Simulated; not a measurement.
# Au (Gold): a relaxation, part 2 of 2

The task, for Au (Gold): find the bulk's equilibrium cell.

DFT RPBE, scalar-relativistic, plane waves, PAW. Earlier steps stand in the parts before.

## Step 4: The relaxation

The COD entry's cell or inner coordinates are ideal or old and differ from later refinements, so a difference from it is no clean test against experiment.

Contents of input.yaml:

```yaml
crystal:
  lattice:
    - [0.0, 2.1021310345, 2.1021310345]
    - [2.1021310345, 0.0, 2.1021310345]
    - [2.1021310345, 2.1021310345, 0.0]
  atoms:
    - { symbol: Au, position: [0.0, 0.0, 0.0] }
basis:
  ecutwfc: 420
kpoints:
  mp_grid: { grid: [18, 18, 18] }
hamiltonian:
  xc: rpbe
scf:
  occupations: { method: gaussian, width: 0.1 }
output:
  forces: true
  stress: true
  eigenvalues: true
  write_density: true
  write_potential: true
  elf: true
  volumetric_format: npy
relax:
  adjacent_minimum: "off"
  f_tol: 0.005
  max_steps: 80
  cell: { stress_tol: 0.05 }
```

Started as:

```bash
$ dft run input.yaml --threads 2 --pin off --max-ram 5120MiB --backend cpu --events-out ev --progress --plain --runs-dir out
```

What it wrote:

```text
Warning: RAYON_NUM_THREADS=2 ignored (pool sized by the plan → 2); use --threads N
Engine: dft, aarch64-unknown-linux-gnu
Pseudopotentials: kind: paw
Pseudopotential: Au, paw, valence charge 19, recommended cutoff 420 eV (normal), Au.paw
Functional definition: RPBE
  parameter kappa = 0.804
  parameter beta = 0.06672455060314922
  exchange = rpbe_x(kappa = kappa, mu = beta*pi^2/3)
  correlation = pbe_c(beta = beta)
Crystal: 1 atoms, lattice volume = 18.578 Å³
Basis set: ecut = 420 eV, 339 PW (Γ), exchange–correlation on 40×40×40 points (8 copies of the dense FFT grid, shifted against one another)
Bands: 14, of which v1, the nominal top of the filled ones, is band 10 counted from 1 (9 counted from 0)
Symmetry: 48 space group operations
Space group: Fm-3m (ITA 225), of the structure as read, at distance tolerance 2.6e-5 Å
k-points: 195 of 5832
Non-local potential: Au, projectors of the file, l = 0: 3, l = 1: 2, l = 2: 2, l = 3: 1
PAW form: soft (Blöchl's): semilocal exchange-correlation on the pseudo side does not see the compensation charge
PAW frozen core: Au, regenerated for the run's functional, and the local potential with it (the file was generated under x = pbe(κ = 0.804, μ = 0.2195149727645171), c = pbe(β = 0.06672455060314922))
PAW one-centre angular grid: Au, 590 points (default); XC on 64 Gauss nodes
Initial density: superposition of atomic densities (neutral atoms: chi_scale 0, normalization atom), corrected by the library's trained network
Initial wavefunctions: pseudopotential atomic-orbital guess
Functional: x = rpbe, c = pbe(β = 0.06672455060314922)
SCF iter   1: F=—  HF=-13163.481616 eV  |F-HF|=—  |Δ(HF+E_count)|=         —  Δρ=3.84e-3  dr2=2.53e-3  ethr=1.77e-3  ⟨swp⟩=4.7  Hψ=13763  notcnv=0
preconditioner: auto → none  [metal: Δε(μ)=0.073 eV  Ē_g=15.222 eV  σ=0.100 eV  W_gap=0.39  n_scr=8 (ndim 8)  ℏωp=28.6 eV  f_vac=0.000  D(μ)=0.25/eV (n_scr^D=0)  sad-step TF]
SCF iter   2: F=—  HF=-13163.481402 eV  |F-HF|=—  |Δ(HF+E_count)|=   2.14e-4  Δρ=1.64e-3  dr2=4.08e-4  ethr=1.33e-5  ⟨swp⟩=1.4  Hψ=4655  notcnv=0
SCF iter   3: F=—  HF=-13163.481389 eV  |F-HF|=—  |Δ(HF+E_count)|=   1.25e-5  Δρ=2.88e-4  dr2=4.61e-6  ethr=2.15e-6  ⟨swp⟩=2.1  Hψ=3719  notcnv=0
SCF iter   4: F=—  HF=-13163.481395 eV  |F-HF|=—  |Δ(HF+E_count)|=   5.81e-6  Δρ=3.35e-5  dr2=6.75e-8  ethr=2.42e-8  ⟨swp⟩=2.0  Hψ=4298  notcnv=0
iter 5 did not close the SCF: its close was put off for the readings that it lacked (scf_convergence_deferred on its scf_iter line)
SCF iter   5: F=-13163.481395 eV  HF=-13163.481395 eV  |F-HF|=7.17e-10  |Δ(HF+E_count)|=   1.92e-7  Δρ=2.39e-6  dr2=3.81e-10  ethr=3.55e-10  ⟨swp⟩=2.0  Hψ=4518  notcnv=0
SCF iter   6: F=-13163.481395 eV  HF=-13163.481395 eV  |F-HF|=1.09e-11  |Δ(HF+E_count)|=  8.66e-10  Δρ=2.31e-7  dr2=7.59e-12  ethr=2.00e-12  ⟨swp⟩=5.2  Hψ=12885  notcnv=0
SCF 1 converged in 6 iterations: F = -13163.481395 eV  dr2 = 7.59e-12
relax step   1: F+E_penalty+E_count = -13163.48139518 eV  Δ(F+E_penalty+E_count) = +0.000e0 eV  max|allowed force component| = 0.000e0 eV/Å  Δτ_max = 0.0000 Å  P = -0.549 GPa  Ω = 18.578 Å³  (6 SCF iters, accepted)
Crystal: 1 atoms, lattice volume = 18.382 Å³
Initial density: handed on by an earlier stage of this run
Initial wavefunctions: those handed on with the density
iter 1 solved again at ethr=3.59e-7 eV; its pass at ethr=3.10e-3 eV (dr2=6.82e-5 eV) is discarded
SCF iter   1: F=—  HF=-13163.481364 eV  |F-HF|=—  |Δ(HF+E_count)|=         —  Δρ=7.12e-4  dr2=1.06e-4  ethr=3.59e-7  ⟨swp⟩=2.1  Hψ=18332  notcnv=0
preconditioner: auto → none  [metal: Δε(μ)=0.059 eV  Ē_g=15.295 eV  σ=0.100 eV  W_gap=0.32  n_scr=8 (ndim 8)  ℏωp=28.7 eV  f_vac=0.000  D(μ)=0.25/eV (n_scr^D=0)]
SCF iter   2: F=—  HF=-13163.481339 eV  |F-HF|=—  |Δ(HF+E_count)|=   2.52e-5  Δρ=3.16e-4  dr2=8.21e-6  ethr=3.59e-7  ⟨swp⟩=2.1  Hψ=3846  notcnv=0
SCF iter   3: F=—  HF=-13163.481336 eV  |F-HF|=—  |Δ(HF+E_count)|=   2.31e-6  Δρ=1.24e-4  dr2=1.41e-6  ethr=4.32e-8  ⟨swp⟩=2.9  Hψ=4597  notcnv=0
SCF iter   4: F=-13163.481336 eV  HF=-13163.481336 eV  |F-HF|=1.26e-8  |Δ(HF+E_count)|=   4.27e-8  Δρ=2.52e-5  dr2=5.03e-8  ethr=5.26e-10  ⟨swp⟩=5.1  Hψ=14914  notcnv=0
SCF 2 converged in 4 iterations: F = -13163.481336 eV  dr2 = 5.03e-8
relax step   2: F+E_penalty+E_count = -13163.48133641 eV  Δ(F+E_penalty+E_count) = +5.876e-5 eV  max|allowed force component| = 0.000e0 eV/Å  Δτ_max = 0.0000 Å  P = +0.761 GPa  Ω = 18.382 Å³  energy of the carried Pulay correction = +6.113e-5 eV  (4 SCF iters, dr2 threshold 1.00e-7 eV, rejected (line search))
Crystal: 1 atoms, lattice volume = 18.496 Å³
iter 1 solved again at ethr=9.95e-8 eV; its pass at ethr=3.10e-3 eV (dr2=1.89e-5 eV) is discarded
SCF iter   1: F=—  HF=-13163.481578 eV  |F-HF|=—  |Δ(HF+E_count)|=         —  Δρ=4.01e-4  dr2=3.42e-5  ethr=9.95e-8  ⟨swp⟩=2.1  Hψ=17874  notcnv=0
preconditioner: auto → none  [metal: Δε(μ)=0.065 eV  Ē_g=15.242 eV  σ=0.100 eV  W_gap=0.35  n_scr=8 (ndim 8)  ℏωp=28.6 eV  f_vac=0.000  D(μ)=0.25/eV (n_scr^D=0)]
SCF iter   2: F=—  HF=-13163.481573 eV  |F-HF|=—  |Δ(HF+E_count)|=   4.56e-6  Δρ=1.74e-4  dr2=2.62e-6  ethr=9.95e-8  ⟨swp⟩=2.0  Hψ=3845  notcnv=0
SCF iter   3: F=—  HF=-13163.481565 eV  |F-HF|=—  |Δ(HF+E_count)|=   8.13e-6  Δρ=6.66e-5  dr2=4.12e-7  ethr=1.38e-8  ⟨swp⟩=2.8  Hψ=4570  notcnv=0
SCF iter   4: F=—  HF=-13163.481566 eV  |F-HF|=—  |Δ(HF+E_count)|=   5.17e-7  Δρ=1.14e-5  dr2=1.01e-8  ethr=2.17e-9  ⟨swp⟩=2.0  Hψ=4421  notcnv=0
SCF iter   5: F=—  HF=-13163.481566 eV  |F-HF|=—  |Δ(HF+E_count)|=   3.73e-9  Δρ=7.51e-7  dr2=4.46e-11  ethr=5.33e-11  ⟨swp⟩=2.3  Hψ=4663  notcnv=0
SCF iter   6: F=-13163.481566 eV  HF=-13163.481566 eV  |F-HF|=1.82e-12  |Δ(HF+E_count)|=  2.91e-11  Δρ=5.14e-8  dr2=1.36e-13  ethr=1.00e-12  ⟨swp⟩=5.0  Hψ=10011  notcnv=0
SCF 3 converged in 6 iterations: F = -13163.481566 eV  dr2 = 1.36e-13
relax step   3: F+E_penalty+E_count = -13163.48156588 eV  Δ(F+E_penalty+E_count) = -1.707e-4 eV  max|allowed force component| = 0.000e0 eV/Å  Δτ_max = 0.0000 Å  P = -0.009 GPa  Ω = 18.496 Å³  energy of the carried Pulay correction = +2.569e-5 eV  (6 SCF iters, accepted)
Initial wavefunctions: pseudopotential atomic-orbital guess (no wavefunctions were taken with the density)
iter 1 solved again at ethr=2.40e-10 eV; its pass at ethr=3.10e-3 eV (dr2=4.56e-8 eV) is discarded
SCF iter   1: F=—  HF=-13163.481538 eV  |F-HF|=—  |Δ(HF+E_count)|=         —  Δρ=1.15e-5  dr2=4.30e-9  ethr=2.40e-10  ⟨swp⟩=4.1  Hψ=23528  notcnv=0
preconditioner: auto → none  [metal: Δε(μ)=0.064 eV  Ē_g=15.239 eV  σ=0.100 eV  W_gap=0.35  n_scr=8 (ndim 8)  ℏωp=28.6 eV  f_vac=0.000  D(μ)=0.25/eV (n_scr^D=0)]
SCF iter   2: F=—  HF=-13163.481538 eV  |F-HF|=—  |Δ(HF+E_count)|=   3.60e-8  Δρ=5.32e-6  dr2=9.09e-10  ethr=2.26e-11  ⟨swp⟩=2.4  Hψ=4579  notcnv=0
SCF iter   3: F=—  HF=-13163.481538 eV  |F-HF|=—  |Δ(HF+E_count)|=  8.35e-10  Δρ=1.41e-6  dr2=2.24e-10  ethr=4.78e-12  ⟨swp⟩=2.1  Hψ=3776  notcnv=0
SCF iter   4: F=-13163.481538 eV  HF=-13163.481538 eV  |F-HF|=1.09e-11  |Δ(HF+E_count)|=  7.28e-12  Δρ=3.13e-7  dr2=4.11e-12  ethr=1.00e-12  ⟨swp⟩=3.9  Hψ=11971  notcnv=0
SCF 4 converged in 4 iterations: F = -13163.481538 eV  dr2 = 4.11e-12
relax step   4: F+E_penalty+E_count = -13163.48153808 eV  Δ(F+E_penalty+E_count) = +2.779e-5 eV  max|allowed force component| = 0.000e0 eV/Å  Δτ_max = 0.0000 Å  P = -0.008 GPa  Ω = 18.496 Å³  stress off target by 7.99e-3 GPa  SCF on the basis re-selected at this cell (its energy is not comparable with the rows above)  (4 SCF iters)
basis re-selected at this cell: Δ(F+E_penalty+E_count) = +2.779e-5 eV, ΔP = +0.001 GPa vs the last step (what re-selecting the basis moved, of the pressure what is left beyond the Pulay correction that the steps carried, after the strain that the cell walked since its last selection, with what the two solves' SCF thresholds leave and, on support functions, any second-order correction that the steps lacked; it is no measure of the basis error at this ecutwfc). This SCF's stress stands 7.99e-3 GPa from its target on what of the cell is left free (relax.cell.stress_tol is 5.00e-2 GPa) and its largest allowed force component is 0.00e0 eV/Å (relax.f_tol is 5.00e-3 eV/Å): within both
SCF converged after 4 iterations
Free energy (F): -13163.481538 eV
Harris-Foulkes:  -13163.481538 eV  (|F-HF|=1.09e-11)
Internal energy: -13163.480303 eV  (E = F + TS)
E sigma→0 (E₀):  -13163.480920 eV
Entropy (-TS):   -0.001236 eV (-1.236 meV/atom)
Fermi energy:    18.532170 eV
--- Per-component energies (eV) ---
  E_band       = -239.535150
  E_kinetic    = 603.858342
  E_local      = -1825.964388  (includes V_loc(G=0)·N_el)
  E_nonlocal   = 73.858422
  E_hartree    = 772.073285
  E_xc         = -227.689746
  E_vxc        = -274.340100  (∫ρ·V_xc dr)
  E_paw        = -9720.914080  (= ΣΔE_a)
  E_vpaw       = -361.095402  (= ΣTr[D̂ρ^β])
  E_aug_tail   = 0.001435  (compensation charges beyond the density's cutoff)
  E_ewald      = -2838.656368
  E_core_change = -0.047204  (= ΣΔE_core)
  E_smearing   = -0.001236  (= −TS)
  E_closure    = 0.000000  (closes the sum)
  Σ components = -13163.481538   (vs F -13163.481538, Δ=0.00e0)
--- Forces (eV/Å), atoms counted from 1 ---
  atom   1  Au    -0.00000000     0.00000000    -0.00000000
  max |Σ_I F_I| component: 4.93e-32 eV/Å
--- Stress (GPa, compression-positive) ---
       -0.007992      -0.000000      -0.000000
       -0.000000      -0.007992       0.000000
        0.000000      -0.000000      -0.007992
  P = ⅓ Tr σ = -0.0080 GPa (-0.080 kbar)
--- Band table (eV; the first three rows and the last of 195) ---
  k-point 0: bands = ["-86.5510", "-37.9564", "-37.9564", "-37.9564", "9.5808", "14.2981", "14.2981", "14.2981", "15.6053", "15.6053", "33.1388", "36.7004", "36.7004", "36.7004"]
  k-point 1: bands = ["-86.5508", "-37.9612", "-37.9572", "-37.9572", "9.6813", "14.2683", "14.3311", "14.3311", "15.5911", "15.5911", "33.2410", "35.9833", "36.8026", "36.8026"]
  k-point 2: bands = ["-86.5501", "-37.9749", "-37.9593", "-37.9593", "9.9751", "14.1931", "14.4170", "14.4170", "15.5628", "15.5628", "33.4071", "34.5534", "37.0849", "37.0849"]
  k-point 194: bands = ["-86.5409", "-38.0696", "-38.0542", "-38.0182", "13.1733", "13.6227", "14.2367", "15.5482", "16.9268", "22.9426", "23.9833", "25.2928", "27.5377", "39.8136"]
--- Relaxed structure (3 steps of the walk, 2 accepted, 1 SCFs on fresh bases) ---
  F+E_penalty+E_count = -13163.48153808 eV   max|allowed force component| = 0.000e0 eV/Å   (the final SCF, on the basis selected at the relaxed cell)
  cell:  # Å, volume = 18.4956 Å³
    - [-8.916901057567283e-35, 2.099000119378972, 2.099000119378972]
    - [2.099000119378972, 2.5476860164477947e-35, 2.099000119378972]
    - [2.099000119378972, 2.099000119378972, 0.0]
  atoms:
    - { symbol: Au, position: [0.0, 0.0, 0.0] }
```

It took 12 s on 2 threads of Arm Neoverse N1, shared host; peak memory 0.33 GiB.

Step by step:

| step | energy from step 1 (eV/cell) | largest force component (eV/Å) | pressure (GPa) | volume (Å³) |
| --- | --- | --- | --- | --- |
| 1 | 0.0000 | 0.0000 | -0.55 | 18.58 |
| 2 | 0.0001 | 0.0000 | 0.76 | 18.38 |
| 3 | -0.0002 | 0.0000 | -0.01 | 18.50 |
| 4 | -0.0001 | 0.0000 | -0.01 | 18.50 |

Step 1 is the start. Step 4 repeats the geometry before it on a plane-wave basis chosen anew for that cell, so its energy need not be comparable with the rows above. Step 2 was tried and not accepted.

Lengths and angles in the start's conventional setting:

|  | before | after | change |
| --- | --- | --- | --- |
| a (Å) | 4.204 | 4.198 | -0.1 % |
| b (Å) | 4.204 | 4.198 | -0.1 % |
| c (Å) | 4.204 | 4.198 | -0.1 % |
| volume (Å³/atom) | 18.58 | 18.50 | -0.4 % |
| shortest distance (Å) | 2.973 | 2.968 | -0.1 % |
| space group (0.01 Å) | Fm-3m | Fm-3m | same |

The run keeps the 48 symmetry operations of the start, so it could not have lowered the symmetry.

The maps below are laid out on this run's own conventional cell (a, b, c = 4.198, 4.198, 4.198 Å).

Density in a lattice plane of the grid's cell (edges 4.20 and 4.20 Å, at 0.000 of the third edge), which holds Au.

Values in e/Å³, 12 rows by 12 columns:
```
10.46  7.45  2.68  0.54  0.18  0.11  0.10  0.11  0.18  0.54  2.69  7.46
 3.96  2.68  0.94  0.33  0.20  0.18  0.19  0.18  0.19  0.33  0.94  2.69
 0.71  0.54  0.33  0.25  0.33  0.54  0.71  0.54  0.33  0.25  0.33  0.54
 0.19  0.18  0.20  0.33  0.94  2.68  3.96  2.69  0.94  0.33  0.19  0.18
 0.10  0.11  0.18  0.54  2.68  7.45 10.46  7.46  2.69  0.54  0.18  0.11
 0.09  0.10  0.19  0.71  3.96 10.46 14.90 10.46  3.96  0.71  0.19  0.10
 0.10  0.11  0.18  0.54  2.69  7.46 10.46  7.45  2.68  0.54  0.18  0.11
 0.19  0.18  0.19  0.33  0.94  2.69  3.96  2.68  0.94  0.33  0.20  0.18
 0.71  0.54  0.33  0.25  0.33  0.54  0.71  0.54  0.33  0.25  0.33  0.54
 3.96  2.69  0.94  0.33  0.19  0.18  0.19  0.18  0.20  0.33  0.94  2.68
10.46  7.46  2.69  0.54  0.18  0.11  0.10  0.11  0.18  0.54  2.68  7.45
14.90 10.46  3.96  0.71  0.19  0.10  0.09  0.10  0.19  0.71  3.96 10.46
```
Columns run along the first of these edges and rows up along the second, over one cell in 12 and 12 even steps from the bottom left corner. Atoms in the plane (fractional): Au at (0.00, 0.00), Au at (0.50, 0.50).

ELF in the same plane.

Ten even steps from ' ' (0.10) to '@' (0.78):
```
@@%%##**++==--....              ....--==++**##%%
####****++--::....              ....::--++****##
****++++==::::....      ..      ....::::==++++**
++++==--::::..........................::::--==++
----::::..........::::------::::..........::::--
..............::::--==++++++==--::::............
..      ....::::==++++******++++==::::....      
        ....::--++****######****++--::....      
        ....--==++**##%%@@%%##**++==--....      
        ..::--==**##%%@@@@@@%%##**==--::..      
        ....--==++**##%%@@%%##**++==--....      
        ....::--++****######****++--::....      
..      ....::::==++++******++++==::::....      
..............::::--==++++++==--::::............
----::::..........::::------::::..........::::--
++++==--::::..........................::::--==++
****++++==::::....      ..      ....::::==++++**
####****++--::....              ....::--++****##
@@%%##**++==--....              ....--==++**##%%
@@@@%%##**==--::..              ..::--==**##%%@@
```
Columns run along the first of these edges and rows up along the second, over one cell in 24 and 20 even steps from the bottom left corner. Atoms in the plane (fractional): Au at (0.00, 0.00), Au at (0.50, 0.50).

Both are smooth fields of the valence electrons: close to the nuclei they are not physical.

## Step 5: Outcome

The summary covers parts 1 to 2.

| quantity | value |
| --- | --- |
| bulk: relaxed cell (conventional) | a = 4.198 Å, b = 4.198 Å, c = 4.198 Å, α = 90.00°, β = 90.00°, γ = 90.00° |
| bulk: space group (0.01 Å) | Fm-3m (No. 225) |
| bulk: volume | 18.50 Å³/atom |

Relaxation raised the bulk's volume by 9.7 %. Against the measured lattice constant a of Au, 4.078 Å (298 K; quoted in “Mechanisms for carbon adsorption on Au(110)-(2*1): A work function analysis”, 2018, arxiv:1805.06931), the calculated 4.198 Å is off by +2.9 %. That is the cell relaxed with RPBE, without thermal expansion or zero-point motion. Spin-orbit coupling is left out for Au.
